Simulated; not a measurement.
# ThN: restoring forces

ThN is deformed so: atom 1 (Th) moved by (0.200, 0.000, 0.000) Å. What stress and forces result, by LAPW, PAW and all-electron datasets made for the crystal?

Method: DFT PBE, scalar-relativistic.

**1. The system as given**

Symmetry: Fm-3m, No. 225, cubic system. Conventional cell: a = 5.150 Å, b = 5.150 Å, c = 5.150 Å, α = 90.00°, β = 90.00°, γ = 90.00°. Around Th (site symmetry m-3m) lie 6 N at 2.57 to 2.58 Å. N (site symmetry m-3m) is surrounded by 6 Th at 2.57 to 2.58 Å.

Coordinates:

```xyz
2
Lattice="0.0000 2.5750 2.5750 2.5750 0.0000 2.5750 2.5750 2.5750 0.0000" Properties=species:S:1:pos:R:3 pbc="T T T"
Th    2.5750    2.5750    2.5750
N     0.0000    0.0000    0.0000
```

Atoms are numbered in the order of the input: Th1, N2.

**2. The deformed structure**

Space group Fm-3m before, I4mm after.

**3. Full-potential LAPW**

input.yaml reads:

```yaml
crystal:
  lattice:
    - [0.0, 2.575, 2.575]
    - [2.575, 0.0, 2.575]
    - [2.575, 2.575, 0.0]
  atoms:
    - { symbol: Th, position: [0.4611650485, 0.5388349515, 0.5388349515] }
    - { symbol: "N", position: [0.0, 0.0, 0.0] }
kpoints:
  mp_grid: { grid: [10, 10, 10] }
scf:
  occupations: { method: fermi_dirac, width: 0.03 }
hamiltonian:
  xc: pbe
  pseudopotentials: { kind: all_electron, lapw: { basis_error: 0.0005 } }
output:
  forces: true
  stress: true
  eigenvalues: true
```

The log of the run:

```text
LAPW: plane waves up to 8.987 Å⁻¹, error target 5.0e-4 eV per atom; small_component_spin mean_spin; N in spheres of 1.051 Å, 7 of its electrons in bands, Dirac shells []; Th in spheres of 1.324 Å, 44 of its electrons in bands, Dirac shells []
Engine: dft
Pseudopotentials: kind: all_electron
Pseudopotential: Th, LAPW, valence charge 44, Koelling and Harmon's equation, gaussian nucleus
Pseudopotential: N, LAPW, valence charge 7, Koelling and Harmon's equation, gaussian nucleus
Functional definition: PBE
  parameter kappa = 0.804
  parameter beta = 0.06672455060314922
  exchange = pbe_x(kappa = kappa, mu = beta*pi^2/3)
  correlation = pbe_c(beta = beta)
Crystal: 2 atoms, lattice volume = 34.148 Å³
Basis set: ecut = 307.69335759624533 eV, 411 PW (Γ), exchange–correlation at level 2
Bands: 31, of which v1, the nominal top of the filled ones, is band 26 counted from 1 (25 counted from 0)
Symmetry: 8 space group operations
Space group: I4mm (ITA 107), of the structure as read, at distance tolerance 3.2e-5 Å
k-points: 102 of 1000 (time reversal used)
Non-local potential: Th, projectors of the file, none
Non-local potential: N, projectors of the file, none
Initial density: superposition of atomic densities (chi_scale 0.1, normalization cell, long waves kept (reshape's long-wave potential 0.00 eV rms))
Initial wavefunctions: plane waves of lowest kinetic energy (no species holds an atomic orbital)
Functional: x = pbe(κ = 0.804, μ = 0.2195149727645171), c = pbe(β = 0.06672455060314922)
iter 1 solved again at ethr=9.24e-3 eV; its pass at ethr=1.00e-1 eV (dr2=4.71e0 eV) is discarded
SCF iter   1: F=—  HF=-720797.715992 eV  |F-HF|=—  |Δ(HF+E_count)|=         —  Δρ=9.42e-2  dr2=4.71e0  ethr=9.24e-3  ⟨swp⟩=2.0  Hψ=19473  notcnv=0
preconditioner: auto → Kerker (q_TF=auto, 2.917 Å⁻¹)  [metal: Δε(μ)=0.012 eV  Ē_g=13.535 eV  σ=0.030 eV  W_gap=0.10  n_scr=14 (ndim 8)  ℏωp=24.6 eV  f_vac=0.000  D(μ)=1.02/eV (n_scr^D=8)]
iter 2 solved again at ethr=2.04e-4 eV; its pass at ethr=9.24e-3 eV (dr2=1.04e-1 eV) is discarded
SCF iter   2: F=—  HF=-720796.015456 eV  |F-HF|=—  |Δ(HF+E_count)|=    1.70e0  Δρ=1.89e-2  dr2=1.04e-1  ethr=2.04e-4  ⟨swp⟩=2.0  Hψ=16415  notcnv=0
SCF iter   3: F=—  HF=-720795.964580 eV  |F-HF|=—  |Δ(HF+E_count)|=   5.09e-2  Δρ=2.82e-2  dr2=4.69e-1  ethr=2.03e-4  ⟨swp⟩=3.0  Hψ=10665  notcnv=0
SCF iter   4: F=—  HF=-720795.907655 eV  |F-HF|=—  |Δ(HF+E_count)|=         —  Δρ=5.71e-3  dr2=8.63e-3  ethr=2.03e-4  ⟨swp⟩=3.0  Hψ=9903  notcnv=0
the basis was enlarged: its passes take 581.1 KiB over the memory plan, 1 of 1 planned eigensolver slots
SCF iter   5: F=—  HF=-720795.894710 eV  |F-HF|=—  |Δ(HF+E_count)|=   1.29e-2  Δρ=4.94e-3  dr2=9.17e-3  ethr=1.69e-5  ⟨swp⟩=3.0  Hψ=10545  notcnv=0
SCF iter   6: F=—  HF=-720795.890881 eV  |F-HF|=—  |Δ(HF+E_count)|=   3.83e-3  Δρ=7.49e-4  dr2=1.20e-4  ethr=1.69e-5  ⟨swp⟩=2.3  Hψ=9825  notcnv=0
SCF iter   7: F=—  HF=-720795.890721 eV  |F-HF|=—  |Δ(HF+E_count)|=   1.60e-4  Δρ=4.25e-4  dr2=8.93e-5  ethr=2.36e-7  ⟨swp⟩=3.0  Hψ=10031  notcnv=0
SCF iter   8: F=—  HF=-720795.890718 eV  |F-HF|=—  |Δ(HF+E_count)|=   2.82e-6  Δρ=1.02e-4  dr2=3.06e-6  ethr=1.75e-7  ⟨swp⟩=2.0  Hψ=9765  notcnv=0
SCF iter   9: F=—  HF=-720795.890720 eV  |F-HF|=—  |Δ(HF+E_count)|=   1.57e-6  Δρ=6.17e-5  dr2=2.30e-6  ethr=5.99e-9  ⟨swp⟩=3.0  Hψ=10116  notcnv=0
SCF iter  10: F=—  HF=-720795.890719 eV  |F-HF|=—  |Δ(HF+E_count)|=   5.55e-7  Δρ=1.36e-5  dr2=1.18e-7  ethr=4.51e-9  ⟨swp⟩=2.0  Hψ=9763  notcnv=0
SCF iter  11: F=-720795.890719 eV  HF=-720795.890719 eV  |F-HF|=1.93e-8  |Δ(HF+E_count)|=   2.44e-8  Δρ=4.98e-6  dr2=9.62e-9  ethr=2.32e-10  ⟨swp⟩=2.3  Hψ=9790  notcnv=0
SCF 1 converged in 11 iterations: F = -720795.890719 eV  dr2 = 9.62e-9
SCF converged after 11 iterations
Free energy (F): -720795.890719 eV
Harris-Foulkes:  -720795.890719 eV  (|F-HF|=1.93e-8)
Internal energy: -720795.887672 eV  (E = F + TS)
E sigma→0 (E₀):  -720795.889196 eV
Entropy (-TS):   -0.003048 eV (-1.524 meV/atom)
Fermi energy:    22.052335 eV
--- Per-component energies (eV) ---
  E_band       = -6836.480102
  E_kinetic    = 860377.703179
  E_xc         = -12627.735582
  E_electrostatic = -1568545.855269  (all electrons and nuclei)
  E_smearing   = -0.003048  (= −TS)
  E_closure    = 0.000000  (closes the sum)
  E_atoms      = -720777.325158  (free atoms, spherical and without spin; not in F)
  Σ components = -720795.890719   (vs F -720795.890719, Δ=0.00e0)
  Basis errors (estimates in eV, not in F): energy 2.8e-4 per atom: plane waves 2.6e-4 (1.4e-4 summed), levels above the bands 1.7e-52, relativity 6.7e-8, radial functions 2.3e-5, core shells 1.6e-8; eigenvalues (radial functions only) 2.8e-6; not estimated: angular momenta, meshes, grids; target (lapw.basis_error) 5.0e-4; muffin-tin radii N 1.051 Å, Th 1.324 Å
--- Forces (eV/Å), atoms counted from 1 ---
  atom   1  Th    -1.25003770    -0.00000000     0.00000000
  atom   2  N      1.25005957     0.00000000     0.00000000
  max |Σ_I F_I| component: 2.19e-5 eV/Å
--- Stress (GPa, compression-positive) ---
        6.186738       0.000000       0.000000
        0.000000       3.443117       0.000000
        0.000000       0.000000       3.443117
  P = ⅓ Tr σ = 4.3577 GPa (43.577 kbar)
--- Band table (eV; the first three rows and the last of 102) ---
  k-point 0: bands = ["-354.3438", "-299.4849", "-299.4792", "-299.4792", "-299.4789", "-299.4708", "-299.4708", "-299.4662", "-252.7703", "-160.5698", "-160.5698", "-160.5633", "-61.1940", "-61.1859", "-61.1830", "-61.1815", "-61.1815", "-17.0448", "5.6557", "5.8336", "5.8336", "7.9072", "19.0849", "19.0849", "19.1476", "22.9452", "23.1226", "23.1920", "23.1920", "23.3603", "25.5539"]
  k-point 1: bands = ["-354.3438", "-299.4849", "-299.4792", "-299.4792", "-299.4789", "-299.4708", "-299.4708", "-299.4662", "-252.7703", "-160.5698", "-160.5698", "-160.5633", "-61.1940", "-61.1859", "-61.1829", "-61.1815", "-61.1814", "-17.0252", "5.1748", "5.7585", "5.8130", "8.4072", "18.6332", "18.9267", "19.0642", "22.3296", "23.2059", "23.2859", "23.8732", "24.1200", "25.4863"]
  k-point 2: bands = ["-354.3438", "-299.4849", "-299.4792", "-299.4792", "-299.4789", "-299.4708", "-299.4708", "-299.4662", "-252.7703", "-160.5698", "-160.5698", "-160.5633", "-61.1940", "-61.1859", "-61.1828", "-61.1814", "-61.1813", "-16.9733", "4.2514", "5.7022", "5.7598", "9.2324", "17.8465", "18.5460", "18.6834", "22.0893", "23.4888", "23.5489", "24.7334", "25.2029", "25.4982"]
  k-point 101: bands = ["-354.3438", "-299.4849", "-299.4792", "-299.4792", "-299.4789", "-299.4708", "-299.4708", "-299.4662", "-252.7703", "-160.5698", "-160.5698", "-160.5633", "-61.1941", "-61.1857", "-61.1820", "-61.1813", "-61.1809", "-16.7664", "4.0903", "4.2463", "4.4847", "9.0773", "17.9707", "19.5510", "20.1456", "22.1337", "23.4127", "24.7101", "24.8622", "25.0876", "25.4369"]
```

Run time: 63 s. Hardware: 1 thread, shared host.

Read from it: pressure 4.36 GPa; no gap; largest force 1.250 eV/Å.

**4. PAW with frozen cores**

input.yaml, as its differences from that of step 3:

```diff
@@ -14,3 +14,3 @@
   xc: pbe
-  pseudopotentials: { kind: all_electron, lapw: { basis_error: 0.0005 } }
+  pseudopotentials: { kind: paw }
 output:
@@ -19 +19,2 @@
   eigenvalues: true
+  efg: { contact_densities: true }
```

The log of the run:

```text
Th: output.efg is read without spin–orbit coupling, which moves field gradients at and beside such atoms by some per cent and up to a factor of two; PAW files take it under magnetization.noncollinear and magnetization.spin_orbit
[... 1 set-up line as earlier in the session ...]
Pseudopotentials: kind: paw
Pseudopotential: Th, paw, valence charge 12, recommended cutoff 420 eV (normal)
Pseudopotential: N, paw, valence charge 5, recommended cutoff 420 eV (normal)
[... 5 set-up lines as earlier in the session ...]
Crystal: 2 atoms, lattice volume = 34.148 Å³
Basis set: ecut = 420 eV, 645 PW (Γ), exchange–correlation on 50×50×50 points (8 copies of the dense FFT grid, shifted against one another)
Bands: 13, of which v1, the nominal top of the filled ones, is band 9 counted from 1 (8 counted from 0)
[... 2 set-up lines as earlier in the session ...]
k-points: 102 of 1000 (time reversal used)
Non-local potential: Th, projectors of the file, l = 0: 3, l = 1: 2, l = 2: 2, l = 3: 3
Non-local potential: N, projectors of the file, l = 0: 2, l = 1: 2, l = 2: 1
PAW form: soft (Blöchl's): semilocal exchange-correlation on the pseudo side does not see the compensation charge
PAW one-centre angular grid: Th, 590 points (default); XC on 64 Gauss nodes
PAW one-centre angular grid: N, 110 points (default); XC on 64 Gauss nodes
Initial density: superposition of atomic densities (neutral atoms: chi_scale 0, normalization atom), corrected by the library's trained network
Initial wavefunctions: pseudopotential atomic-orbital guess
[... 1 set-up line as earlier in the session ...]
SCF iter   1: F=—  HF=-13620.629791 eV  |F-HF|=—  |Δ(HF+E_count)|=         —  Δρ=3.07e-3  dr2=7.89e-4  ethr=1.77e-3  ⟨swp⟩=4.4  Hψ=6108  notcnv=0
preconditioner: auto → none  [metal: Δε(μ)=0.038 eV  Ē_g=12.364 eV  σ=0.030 eV  W_gap=0.28  n_scr=8 (ndim 8)  ℏωp=24.6 eV  f_vac=0.000  D(μ)=1.06/eV (n_scr^D=8)  sad-step TF]
SCF iter   2: F=—  HF=-13620.631626 eV  |F-HF|=—  |Δ(HF+E_count)|=   1.84e-3  Δρ=1.77e-3  dr2=2.88e-4  ethr=4.64e-6  ⟨swp⟩=2.2  Hψ=3208  notcnv=0
SCF iter   3: F=—  HF=-13620.632061 eV  |F-HF|=—  |Δ(HF+E_count)|=   4.34e-4  Δρ=1.32e-3  dr2=7.70e-4  ethr=1.69e-6  ⟨swp⟩=2.0  Hψ=2555  notcnv=0
SCF iter   4: F=—  HF=-13620.631896 eV  |F-HF|=—  |Δ(HF+E_count)|=   1.64e-4  Δρ=1.38e-4  dr2=4.13e-6  ethr=1.69e-6  ⟨swp⟩=2.0  Hψ=1791  notcnv=0
SCF iter   5: F=—  HF=-13620.631893 eV  |F-HF|=—  |Δ(HF+E_count)|=   3.77e-6  Δρ=4.59e-5  dr2=3.75e-7  ethr=2.43e-8  ⟨swp⟩=2.1  Hψ=2077  notcnv=0
SCF iter   6: F=-13620.631893 eV  HF=-13620.631893 eV  |F-HF|=2.40e-8  |Δ(HF+E_count)|=   3.63e-7  Δρ=1.16e-5  dr2=4.39e-8  ethr=5.88e-10  ⟨swp⟩=5.8  Hψ=6151  notcnv=0
SCF 1 converged in 6 iterations: F = -13620.631893 eV  dr2 = 4.39e-8
SCF converged after 6 iterations
Free energy (F): -13620.631893 eV
Harris-Foulkes:  -13620.631893 eV  (|F-HF|=2.40e-8)
Internal energy: -13620.628847 eV  (E = F + TS)
E sigma→0 (E₀):  -13620.630370 eV
Entropy (-TS):   -0.003045 eV (-1.523 meV/atom)
Fermi energy:    16.948744 eV
--- Per-component energies (eV) ---
  E_band       = 58.870719
  E_kinetic    = 358.899770
  E_local      = -404.691093  (includes V_loc(G=0)·N_el)
  E_nonlocal   = 204.794014
  E_hartree    = 110.691506
  E_xc         = -450.747884
  E_vxc        = -256.308591  (∫ρ·V_xc dr)
  E_paw        = -12175.671908  (= ΣΔE_a)
  E_vpaw       = -65.203232  (= ΣTr[D̂ρ^β])
  E_aug_tail   = 0.000090  (compensation charges beyond the density's cutoff)
  E_ewald      = -1263.903342
  E_smearing   = -0.003045  (= −TS)
  E_closure    = 0.000000  (closes the sum)
  Σ components = -13620.631893   (vs F -13620.631893, Δ=0.00e0)
--- Forces (eV/Å), atoms counted from 1 ---
  atom   1  Th    -1.25301926     0.00000000     0.00000000
  atom   2  N      1.25301469     0.00000000     0.00000000
  max |Σ_I F_I| component: 4.57e-6 eV/Å
--- Stress (GPa, compression-positive) ---
        6.143277       0.000000       0.000000
        0.000000       3.362250      -0.000000
        0.000000      -0.000000       3.362250
  P = ⅓ Tr σ = 4.2893 GPa (42.893 kbar)
--- PAW observables at the nuclei: V_zz in 10²¹ V/m², potentials from the cell's mean, atoms counted from 1 ---
  atom   1  Th V_zz =    -0.050353   η = 0.0000   by run symmetry: allowed
            electrostatic potential = -20424.260155 V   contact ρ = 31074670.619337 e/Å³
  atom   2  N  V_zz =    -0.503189   η = 0.0000   by run symmetry: allowed
            electrostatic potential = -527.559389 V   contact ρ = 1416.408237 e/Å³
--- Band table (eV; the first three rows and the last of 102) ---
  k-point 0: bands = ["-22.1530", "0.5502", "0.7272", "0.7272", "2.8026", "13.9818", "13.9818", "14.0442", "17.8395", "18.0213", "18.0909", "18.0909", "18.2570"]
  k-point 1: bands = ["-22.1334", "0.0692", "0.6524", "0.7067", "3.3021", "13.5295", "13.8233", "13.9607", "17.2256", "18.1045", "18.1844", "18.7693", "19.0164"]
  k-point 2: bands = ["-22.0815", "-0.8541", "0.5964", "0.6536", "4.1269", "12.7426", "13.4426", "13.5800", "16.9852", "18.3862", "18.4462", "19.6275", "20.0971"]
  k-point 101: bands = ["-21.8746", "-1.0154", "-0.8595", "-0.6211", "3.9707", "12.8670", "14.4457", "15.0400", "17.0304", "18.3077", "19.6006", "19.7527", "19.9792"]
```

Wall time 6.6 s (1 thread, shared host).

Read from it: pressure 4.29 GPa; no gap; largest force 1.253 eV/Å; Vzz Th1 -0.05 (η = 0.00), N2 -0.50 (η = 0.00) (10²¹ V/m²).

[end of part 1 of 2]
